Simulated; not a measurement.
# TaRu: response to strain, displacements and fields

This session takes TaRu and sets out to find the equilibrium cell, tighten the relaxation for response calculations, get the zone-centre modes and compute the elastic constants.

Computed with an electronic-structure code (DFT LDA, scalar-relativistic, plane waves, PAW, unless a step's input says otherwise).

## Step 1: The system as given

Symmetry: P4/mmm, No. 123, tetragonal system. The conventional cell has a = 3.053 Å, b = 3.053 Å, c = 3.389 Å, α = 90.00°, β = 90.00°, γ = 90.00°. Ta (site symmetry 4/mmm) has 8 Ru at 2.74 Å and 4 Ta at 3.05 Å as nearest neighbours. Ru (site symmetry 4/mmm) has 8 Ta at 2.74 Å and 4 Ru at 3.05 Å as nearest neighbours.

As a file:

```cif
data_structure
_symmetry_space_group_name_H-M 'P4/mmm'
_symmetry_Int_Tables_number 123
_cell_length_a 3.0530
_cell_length_b 3.0530
_cell_length_c 3.3890
_cell_angle_alpha 90.000
_cell_angle_beta 90.000
_cell_angle_gamma 90.000
_cell_volume 31.59
loop_
_atom_site_label
_atom_site_type_symbol
_atom_site_symmetry_multiplicity
_atom_site_Wyckoff_symbol
_atom_site_fract_x
_atom_site_fract_y
_atom_site_fract_z
_atom_site_occupancy
Ta1 Ta 1 d 0.50000 0.50000 0.50000 1
Ru1 Ru 1 a 0.00000 0.00000 0.00000 1
```

The structure comes from the Crystallography Open Database.

## Step 2: Probe: one point at the start

Contents of input.yaml:

```yaml
crystal:
  lattice:
    - [3.053, 0.0, 0.0]
    - [0.0, 3.053, 0.0]
    - [0.0, 0.0, 3.389]
  atoms:
    - { symbol: Ta, position: [0.5, 0.5, 0.5] }
    - { symbol: Ru, position: [0.0, 0.0, 0.0] }
basis:
  ecutwfc: 420
kpoints:
  mp_grid: { grid: [6, 6, 6] }
hamiltonian:
  xc: lda
scf:
  occupations: { method: gaussian, width: 0.1 }
output:
  forces: true
  stress: true
  eigenvalues: true
```

Run with:

```console
> dft run input.yaml --threads 1 --pin off --max-ram 2560MiB --backend cpu --events-out ev --progress --plain --runs-dir out
```

The program printed, shortened:

```text
[...]
SCF converged after 6 iterations
Free energy (F): -15441.427749 eV
[...]
E sigma→0 (E₀):  -15441.423073 eV
Entropy (-TS):   -0.009352 eV (-4.676 meV/atom)
Fermi energy:    21.147681 eV
[...]
--- Forces (eV/Å), atoms counted from 1 ---
  atom   1  Ta     0.00000000    -0.00000000     0.00000000
  atom   2  Ru     0.00000000     0.00000000     0.00000000
[...]
--- Stress (GPa, compression-positive) ---
      -11.404905       0.000000       0.000000
        0.000000     -11.404905       0.000000
        0.000000       0.000000      -9.859665
  P = ⅓ Tr σ = -10.8898 GPa (-108.898 kbar)
--- Band table (eV; the first three rows and the last of 40) ---
  k-point 0: bands = ["-51.7428", "-47.2146", "-21.8008", "-21.7481", "-21.7481", "-13.6299", "-13.5091", "-13.5091", "12.4517", "15.2450", "15.4541", "18.7172", "18.7172", "19.5723", "21.5158", "22.8587", "25.4046", "25.5332", "25.5332"]
[...]
```

Run time: 2.2 s. Hardware: 1 thread of an x86-64 CPU, shared host; peak memory 0.41 GiB.

From the probe: pressure -10.9 GPa, largest force 0.00 eV/Å, gap on this mesh none (metal). Stress or forces are large, so a loose relaxation on a coarse mesh comes first.

## Step 3: Coarse relaxation

input.yaml, as its differences from that of step 2:

```diff
@@ -20 +20,6 @@
   eigenvalues: true
+relax:
+  adjacent_minimum: "off"
+  f_tol: 0.05
+  max_steps: 80
+  cell: { stress_tol: 0.5 }
```

Run with:

```console
> dft run input.yaml --threads 1 --pin off --max-ram 2560MiB --backend cpu --events-out ev --progress --plain --runs-dir out
```

The program printed:

```text
Warning: RAYON_NUM_THREADS=1 ignored (pool sized by the plan → 1); use --threads N
Engine: dft, x86_64-unknown-linux-gnu
Pseudopotentials: kind: paw
Pseudopotential: Ta, paw, valence charge 13, recommended cutoff 420 eV (normal), Ta.paw
Pseudopotential: Ru, paw, valence charge 16, recommended cutoff 420 eV (normal), Ru.paw
Functional definition: SPW92
  exchange = slater_x
  correlation = pw_c
Crystal: 2 atoms, lattice volume = 31.588 Å³
Basis set: ecut = 420 eV, 643 PW (Γ)
Bands: 19, of which v1, the nominal top of the filled ones, is band 15 counted from 1 (14 counted from 0)
Symmetry: 16 space group operations
Space group: P4/mmm (ITA 123), of the structure as read, at distance tolerance 3.2e-5 Å
k-points: 40 of 216
Non-local potential: Ta, projectors of the file, l = 0: 3, l = 1: 2, l = 2: 2, l = 3: 1
Non-local potential: Ru, projectors of the file, l = 0: 3, l = 1: 2, l = 2: 2, l = 3: 1
PAW form: soft (Blöchl's): semilocal exchange-correlation on the pseudo side does not see the compensation charge
PAW frozen core: Ta, regenerated for the run's functional, and the local potential with it (the file was generated under x = pbe(κ = 0.804, μ = 0.2195149727645171), c = pbe(β = 0.06672455060314922))
PAW frozen core: Ru, regenerated for the run's functional, and the local potential with it (the file was generated under x = pbe(κ = 0.804, μ = 0.2195149727645171), c = pbe(β = 0.06672455060314922))
PAW one-centre angular grid: Ta, 590 points (default); XC on 64 Gauss nodes
PAW one-centre angular grid: Ru, 590 points (default); XC on 64 Gauss nodes
Initial density: superposition of atomic densities (neutral atoms: chi_scale 0, normalization atom), corrected by the library's trained network
Initial wavefunctions: pseudopotential atomic-orbital guess
Functional: x = slater, c = lda
SCF iter   1: F=—  HF=-15441.439031 eV  |F-HF|=—  |Δ(HF+E_count)|=         —  Δρ=1.39e-2  dr2=9.37e-2  ethr=1.77e-3  ⟨swp⟩=5.1  Hψ=3271  notcnv=0
preconditioner: auto → none  [metal: Δε(μ)=0.049 eV  Ē_g=5.532 eV  σ=0.100 eV  W_gap=0.26  n_scr=6 (ndim 8)  ℏωp=23.8 eV  f_vac=0.000  D(μ)=1.76/eV (n_scr^D=18)  sad-step TF]
SCF iter   2: F=—  HF=-15441.434036 eV  |F-HF|=—  |Δ(HF+E_count)|=   5.00e-3  Δρ=9.37e-3  dr2=4.86e-2  ethr=3.23e-4  ⟨swp⟩=1.0  Hψ=1080  notcnv=0
SCF iter   3: F=—  HF=-15441.427987 eV  |F-HF|=—  |Δ(HF+E_count)|=   6.05e-3  Δρ=1.85e-3  dr2=1.16e-3  ethr=1.67e-4  ⟨swp⟩=1.4  Hψ=777  notcnv=0
SCF iter   4: F=—  HF=-15441.427744 eV  |F-HF|=—  |Δ(HF+E_count)|=   2.43e-4  Δρ=4.44e-4  dr2=2.18e-5  ethr=4.00e-6  ⟨swp⟩=2.1  Hψ=1312  notcnv=0
SCF iter   5: F=—  HF=-15441.427749 eV  |F-HF|=—  |Δ(HF+E_count)|=   4.63e-6  Δρ=4.36e-5  dr2=4.79e-7  ethr=7.52e-8  ⟨swp⟩=2.0  Hψ=1318  notcnv=0
SCF iter   6: F=-15441.427749 eV  HF=-15441.427749 eV  |F-HF|=1.89e-8  |Δ(HF+E_count)|=   7.33e-8  Δρ=1.00e-5  dr2=2.54e-8  ethr=3.45e-10  ⟨swp⟩=6.3  Hψ=3396  notcnv=0
SCF 1 converged in 6 iterations: F = -15441.427749 eV  dr2 = 2.54e-8
relax step   1: F+E_penalty+E_count = -15441.42774887 eV  Δ(F+E_penalty+E_count) = +0.000e0 eV  max|allowed force component| = 5.680e-29 eV/Å  Δτ_max = 0.0000 Å  P = -10.890 GPa  Ω = 31.588 Å³  (6 SCF iters, dr2 threshold 1.00e-7 eV, accepted)
Crystal: 2 atoms, lattice volume = 27.797 Å³
Basis set: ecut = 420 eV, 543 PW (Γ)
Initial density: handed on by an earlier stage of this run
Initial wavefunctions: those handed on with the density
iter 1 solved again at ethr=1.63e-3 eV; its pass at ethr=3.10e-3 eV (dr2=4.72e-1 eV) is discarded
SCF iter   1: F=—  HF=-15441.309753 eV  |F-HF|=—  |Δ(HF+E_count)|=         —  Δρ=3.04e-2  dr2=4.68e-1  ethr=1.63e-3  ⟨swp⟩=1.0  Hψ=4256  notcnv=0
preconditioner: auto → none  [metal: Δε(μ)=0.001 eV  Ē_g=6.337 eV  σ=0.100 eV  W_gap=0.01  n_scr=6 (ndim 8)  ℏωp=25.4 eV  f_vac=0.000  D(μ)=2.51/eV (n_scr^D=28)]
SCF iter   2: F=—  HF=-15441.255892 eV  |F-HF|=—  |Δ(HF+E_count)|=   5.39e-2  Δρ=1.21e-2  dr2=7.57e-2  ethr=1.61e-3  ⟨swp⟩=2.0  Hψ=918  notcnv=0
SCF iter   3: F=—  HF=-15441.244140 eV  |F-HF|=—  |Δ(HF+E_count)|=   1.18e-2  Δρ=1.98e-3  dr2=1.58e-3  ethr=2.61e-4  ⟨swp⟩=1.4  Hψ=809  notcnv=0
SCF iter   4: F=—  HF=-15441.243985 eV  |F-HF|=—  |Δ(HF+E_count)|=   1.55e-4  Δρ=3.68e-4  dr2=1.80e-5  ethr=5.45e-6  ⟨swp⟩=2.1  Hψ=1022  notcnv=0
SCF iter   5: F=—  HF=-15441.243988 eV  |F-HF|=—  |Δ(HF+E_count)|=   3.10e-6  Δρ=5.07e-5  dr2=5.84e-7  ethr=6.20e-8  ⟨swp⟩=2.0  Hψ=1310  notcnv=0
SCF iter   6: F=-15441.243988 eV  HF=-15441.243988 eV  |F-HF|=4.39e-9  |Δ(HF+E_count)|=   1.35e-7  Δρ=7.77e-6  dr2=8.50e-9  ethr=6.90e-10  ⟨swp⟩=5.7  Hψ=3379  notcnv=0
SCF 2 converged in 6 iterations: F = -15441.243988 eV  dr2 = 8.50e-9
relax step   2: F+E_penalty+E_count = -15441.24398771 eV  Δ(F+E_penalty+E_count) = +1.838e-1 eV  max|allowed force component| = 4.930e-30 eV/Å  Δτ_max = 0.0000 Å  P = +30.435 GPa  Ω = 27.797 Å³  energy of the carried Pulay correction = +9.603e-4 eV  (6 SCF iters, dr2 threshold 2.00e-7 eV, rejected (line search))
Crystal: 2 atoms, lattice volume = 30.492 Å³
Basis set: ecut = 420 eV, 595 PW (Γ)
iter 1 solved again at ethr=1.24e-3 eV; its pass at ethr=3.10e-3 eV (dr2=3.59e-1 eV) is discarded
SCF iter   1: F=—  HF=-15441.516494 eV  |F-HF|=—  |Δ(HF+E_count)|=         —  Δρ=2.47e-2  dr2=3.57e-1  ethr=1.24e-3  ⟨swp⟩=1.0  Hψ=4187  notcnv=0
preconditioner: auto → none  [metal: Δε(μ)=0.058 eV  Ē_g=5.887 eV  σ=0.100 eV  W_gap=0.32  n_scr=6 (ndim 8)  ℏωp=24.2 eV  f_vac=0.000  D(μ)=2.33/eV (n_scr^D=26)]
SCF iter   2: F=—  HF=-15441.481661 eV  |F-HF|=—  |Δ(HF+E_count)|=   3.48e-2  Δρ=1.03e-2  dr2=6.47e-2  ethr=1.23e-3  ⟨swp⟩=1.8  Hψ=836  notcnv=0
SCF iter   3: F=—  HF=-15441.472556 eV  |F-HF|=—  |Δ(HF+E_count)|=   9.10e-3  Δρ=2.53e-3  dr2=2.85e-3  ethr=2.23e-4  ⟨swp⟩=1.4  Hψ=788  notcnv=0
SCF iter   4: F=—  HF=-15441.472204 eV  |F-HF|=—  |Δ(HF+E_count)|=   3.52e-4  Δρ=4.47e-4  dr2=4.85e-5  ethr=9.83e-6  ⟨swp⟩=2.4  Hψ=1181  notcnv=0
SCF iter   5: F=—  HF=-15441.472197 eV  |F-HF|=—  |Δ(HF+E_count)|=   7.04e-6  Δρ=7.95e-5  dr2=2.09e-6  ethr=1.67e-7  ⟨swp⟩=1.9  Hψ=1037  notcnv=0
SCF iter   6: F=—  HF=-15441.472199 eV  |F-HF|=—  |Δ(HF+E_count)|=   1.49e-6  Δρ=1.56e-5  dr2=5.71e-8  ethr=7.20e-9  ⟨swp⟩=2.3  Hψ=1034  notcnv=0
SCF iter   7: F=-15441.472199 eV  HF=-15441.472199 eV  |F-HF|=1.26e-9  |Δ(HF+E_count)|=   6.49e-9  Δρ=2.78e-6  dr2=1.86e-9  ethr=6.90e-12  ⟨swp⟩=3.5  Hψ=3198  notcnv=0
SCF 3 converged in 7 iterations: F = -15441.472199 eV  dr2 = 1.86e-9
relax step   3: F+E_penalty+E_count = -15441.47219859 eV  Δ(F+E_penalty+E_count) = -4.445e-2 eV  max|allowed force component| = 6.508e-30 eV/Å  Δτ_max = 0.0000 Å  P = -1.573 GPa  Ω = 30.492 Å³  energy of the carried Pulay correction = +2.656e-4 eV  (7 SCF iters, accepted)
Crystal: 2 atoms, lattice volume = 30.311 Å³
iter 1 solved again at ethr=5.34e-6 eV; its pass at ethr=3.10e-3 eV (dr2=1.55e-3 eV) is discarded
SCF iter   1: F=—  HF=-15441.473282 eV  |F-HF|=—  |Δ(HF+E_count)|=         —  Δρ=1.64e-3  dr2=1.53e-3  ethr=5.34e-6  ⟨swp⟩=2.8  Hψ=3826  notcnv=0
preconditioner: auto → none  [metal: Δε(μ)=0.036 eV  Ē_g=5.832 eV  σ=0.100 eV  W_gap=0.20  n_scr=6 (ndim 8)  ℏωp=24.3 eV  f_vac=0.000  D(μ)=1.79/eV (n_scr^D=18)]
SCF iter   2: F=—  HF=-15441.473115 eV  |F-HF|=—  |Δ(HF+E_count)|=   1.67e-4  Δρ=5.92e-4  dr2=2.09e-4  ethr=5.27e-6  ⟨swp⟩=1.1  Hψ=763  notcnv=0
SCF iter   3: F=—  HF=-15441.473080 eV  |F-HF|=—  |Δ(HF+E_count)|=   3.48e-5  Δρ=1.64e-4  dr2=1.16e-5  ethr=7.22e-7  ⟨swp⟩=1.3  Hψ=773  notcnv=0
SCF iter   4: F=—  HF=-15441.473081 eV  |F-HF|=—  |Δ(HF+E_count)|=   1.24e-6  Δρ=3.02e-5  dr2=2.05e-7  ethr=4.00e-8  ⟨swp⟩=2.1  Hψ=1024  notcnv=0
iter 5 did not close the SCF: its close was put off for the readings that it lacked (scf_convergence_deferred on its scf_iter line)
SCF iter   5: F=-15441.473081 eV  HF=-15441.473081 eV  |F-HF|=1.67e-8  |Δ(HF+E_count)|=   5.74e-8  Δρ=7.45e-6  dr2=1.99e-8  ethr=7.07e-10  ⟨swp⟩=2.0  Hψ=1312  notcnv=0
SCF iter   6: F=-15441.473081 eV  HF=-15441.473081 eV  |F-HF|=4.53e-10  |Δ(HF+E_count)|=   4.33e-9  Δρ=1.47e-6  dr2=5.58e-10  ethr=6.85e-11  ⟨swp⟩=1.9  Hψ=2328  notcnv=0
SCF 4 converged in 6 iterations: F = -15441.473081 eV  dr2 = 5.58e-10
relax step   4: F+E_penalty+E_count = -15441.47308135 eV  Δ(F+E_penalty+E_count) = -8.828e-4 eV  max|allowed force component| = 0.000e0 eV/Å  Δτ_max = 0.0000 Å  P = +0.109 GPa  Ω = 30.311 Å³  energy of the carried Pulay correction = +3.107e-4 eV  (6 SCF iters, dr2 threshold 2.00e-7 eV, accepted)
Initial wavefunctions: pseudopotential atomic-orbital guess (no wavefunctions were taken with the density)
iter 1 solved again at ethr=2.67e-8 eV; its pass at ethr=3.10e-3 eV (dr2=7.74e-6 eV) is discarded
SCF iter   1: F=—  HF=-15441.472807 eV  |F-HF|=—  |Δ(HF+E_count)|=         —  Δρ=4.21e-5  dr2=5.18e-8  ethr=2.67e-8  ⟨swp⟩=3.2  Hψ=5509  notcnv=0
preconditioner: auto → none  [metal: Δε(μ)=0.036 eV  Ē_g=5.837 eV  σ=0.100 eV  W_gap=0.20  n_scr=6 (ndim 8)  ℏωp=24.3 eV  f_vac=0.000  D(μ)=1.80/eV (n_scr^D=18)]
SCF iter   2: F=—  HF=-15441.472809 eV  |F-HF|=—  |Δ(HF+E_count)|=   1.66e-6  Δρ=2.07e-5  dr2=1.17e-8  ethr=1.79e-10  ⟨swp⟩=2.0  Hψ=1080  notcnv=0
iter 3 did not close the SCF: its close was put off for the readings that it lacked (scf_convergence_deferred on its scf_iter line)
SCF iter   3: F=-15441.472809 eV  HF=-15441.472809 eV  |F-HF|=9.82e-11  |Δ(HF+E_count)|=   7.88e-9  Δρ=9.33e-7  dr2=1.60e-10  ethr=4.03e-11  ⟨swp⟩=1.9  Hψ=1262  notcnv=0
iter 4 did not close the SCF: its close was put off for the readings that it lacked (scf_convergence_deferred on its scf_iter line)
SCF iter   4: F=-15441.472809 eV  HF=-15441.472809 eV  |F-HF|=0.00e0  |Δ(HF+E_count)|=  1.82e-11  Δρ=2.69e-7  dr2=5.17e-12  ethr=1.00e-12  ⟨swp⟩=1.5  Hψ=907  notcnv=0
iter 5 did not close the SCF: its close was put off for the readings that it lacked (scf_convergence_deferred on its scf_iter line)
SCF iter   5: F=-15441.472809 eV  HF=-15441.472809 eV  |F-HF|=5.46e-12  |Δ(HF+E_count)|=  3.64e-12  Δρ=4.29e-8  dr2=4.48e-13  ethr=1.00e-12  ⟨swp⟩=1.0  Hψ=760  notcnv=0
iter 6 did not close the SCF: its close was put off for the readings that it lacked (scf_convergence_deferred on its scf_iter line)
SCF iter   6: F=-15441.472809 eV  HF=-15441.472809 eV  |F-HF|=5.46e-12  |Δ(HF+E_count)|=  3.64e-12  Δρ=9.83e-9  dr2=2.90e-14  ethr=1.00e-12  ⟨swp⟩=1.0  Hψ=760  notcnv=0
SCF iter   7: F=-15441.472809 eV  HF=-15441.472809 eV  |F-HF|=5.46e-12  |Δ(HF+E_count)|=  3.64e-12  Δρ=1.72e-9  dr2=5.34e-16  ethr=1.00e-12  ⟨swp⟩=1.4  Hψ=1697  notcnv=0
SCF 5 converged in 7 iterations: F = -15441.472809 eV  dr2 = 5.34e-16
relax step   5: F+E_penalty+E_count = -15441.47280904 eV  Δ(F+E_penalty+E_count) = +2.723e-4 eV  max|allowed force component| = 1.972e-31 eV/Å  Δτ_max = 0.0000 Å  P = +0.101 GPa  Ω = 30.311 Å³  stress off target by 1.18e-1 GPa  SCF on the basis re-selected at this cell (its energy is not comparable with the rows above)  (7 SCF iters)
basis re-selected at this cell: Δ(F+E_penalty+E_count) = +2.723e-4 eV, ΔP = -0.008 GPa vs the last step (what re-selecting the basis moved, of the pressure what is left beyond the Pulay correction that the steps carried, after the strain that the cell walked since its last selection, with what the two solves' SCF thresholds leave and, on support functions, any second-order correction that the steps lacked; it is no measure of the basis error at this ecutwfc). This SCF's stress stands 1.18e-1 GPa from its target on what of the cell is left free (relax.cell.stress_tol is 5.00e-1 GPa) and its largest allowed force component is 1.97e-31 eV/Å (relax.f_tol is 5.00e-2 eV/Å): within both
SCF converged after 7 iterations
Free energy (F): -15441.472809 eV
Harris-Foulkes:  -15441.472809 eV  (|F-HF|=5.46e-12)
Internal energy: -15441.463817 eV  (E = F + TS)
E sigma→0 (E₀):  -15441.468313 eV
Entropy (-TS):   -0.008992 eV (-4.496 meV/atom)
Fermi energy:    22.171646 eV
--- Per-component energies (eV) ---
  E_band       = -151.882697
  E_kinetic    = 883.860841
  E_local      = -1868.545852  (includes V_loc(G=0)·N_el)
  E_nonlocal   = 369.078174
  E_hartree    = 625.895982
  E_xc         = -407.753185
  E_vxc        = -444.758552  (∫ρ·V_xc dr)
  E_paw        = -11490.582699  (= ΣΔE_a)
  E_vpaw       = -343.309180  (= ΣTr[D̂ρ^β])
  E_aug_tail   = -0.000092  (compensation charges beyond the density's cutoff)
  E_ewald      = -3554.247574
  E_core_change = 0.830588  (= ΣΔE_core)
  E_smearing   = -0.008992  (= −TS)
  E_closure    = -0.000000  (closes the sum)
  Σ components = -15441.472809   (vs F -15441.472809, Δ=0.00e0)
--- Forces (eV/Å), atoms counted from 1 ---
  atom   1  Ta     0.00000000     0.00000000     0.00000000
  atom   2  Ru     0.00000000     0.00000000     0.00000000
  max |Σ_I F_I| component: 3.94e-31 eV/Å
--- Stress (GPa, compression-positive) ---
        0.117843       0.000000       0.000000
        0.000000       0.117843       0.000000
        0.000000       0.000000       0.067186
  P = ⅓ Tr σ = 0.1010 GPa (1.010 kbar)
--- Band table (eV; the first three rows and the last of 40) ---
  k-point 0: bands = ["-50.7598", "-46.0793", "-20.8431", "-20.7627", "-20.7627", "-12.5144", "-12.3731", "-12.3731", "13.2863", "15.9399", "16.1762", "19.6231", "19.6231", "20.5650", "22.5361", "24.0041", "26.6917", "26.8346", "26.8346"]
  k-point 1: bands = ["-50.7581", "-46.0793", "-20.8522", "-20.7593", "-20.7593", "-12.5738", "-12.3772", "-12.3772", "13.8372", "16.3198", "16.4494", "19.7186", "19.7186", "20.7152", "21.8947", "23.8871", "25.5406", "25.5406", "26.3683"]
  k-point 2: bands = ["-50.7548", "-46.0792", "-20.8703", "-20.7524", "-20.7524", "-12.6908", "-12.3853", "-12.3853", "15.2675", "17.0868", "17.2170", "20.0033", "20.0033", "20.4816", "21.0645", "23.0593", "23.7768", "23.7768", "25.6923"]
  k-point 39: bands = ["-50.7235", "-46.0236", "-20.9209", "-20.9209", "-20.8479", "-12.8550", "-12.8550", "-12.6398", "18.1426", "18.6123", "18.6123", "18.7565", "19.4879", "19.4879", "21.7220", "22.4448", "26.0366", "27.5863", "29.9769"]
--- Relaxed structure (4 steps of the walk, 3 accepted, 1 SCFs on fresh bases) ---
  F+E_penalty+E_count = -15441.47280904 eV   max|allowed force component| = 1.972e-31 eV/Å   (the final SCF, on the basis selected at the relaxed cell)
  cell:  # Å, volume = 30.3110 Å³
    - [3.0075490089135197, -7.905229709998795e-34, 0.0]
    - [-7.905229709998795e-34, 3.0075490089135197, 0.0]
    - [0.0, 0.0, 3.35100129273855]
  atoms:
    - { symbol: Ta, position: [0.5, 0.5, 0.5] }
    - { symbol: Ru, position: [-8.871074301652639e-36, 1.4785123836087732e-36, 0.0] }
```

Run time: 11 s. Hardware: 1 thread of an x86-64 CPU, shared host; peak memory 0.43 GiB.

Relaxation path:

```
step  energy from step 1 (eV/cell)  largest force component (eV/Å)  pressure (GPa)  volume (Å³)
   1                        0.0000                          0.0000          -10.89        31.59
   2                        0.1838                          0.0000           30.43        27.80
   3                       -0.0444                          0.0000           -1.57        30.49
   4                       -0.0453                          0.0000            0.11        30.31
   5                       -0.0451                          0.0000            0.10        30.31
```

Step 1 is the start. Step 5 repeats the geometry before it on a plane-wave basis chosen anew for that cell, so its energy need not be comparable with the rows above. Step 2 was tried and not accepted.

|  | before | after | change |
| --- | --- | --- | --- |
| a (Å) | 3.053 | 3.008 | -1.5 % |
| b (Å) | 3.053 | 3.008 | -1.5 % |
| c (Å) | 3.389 | 3.351 | -1.1 % |
| volume (Å³/atom) | 15.79 | 15.16 | -4.0 % |
| shortest distance (Å) | 2.744 | 2.707 | -1.3 % |
| space group (0.01 Å) | P4/mmm | P4/mmm | same |

The run keeps the 16 symmetry operations of the start, so it could not have lowered the symmetry.

[end of part 1 of 3]
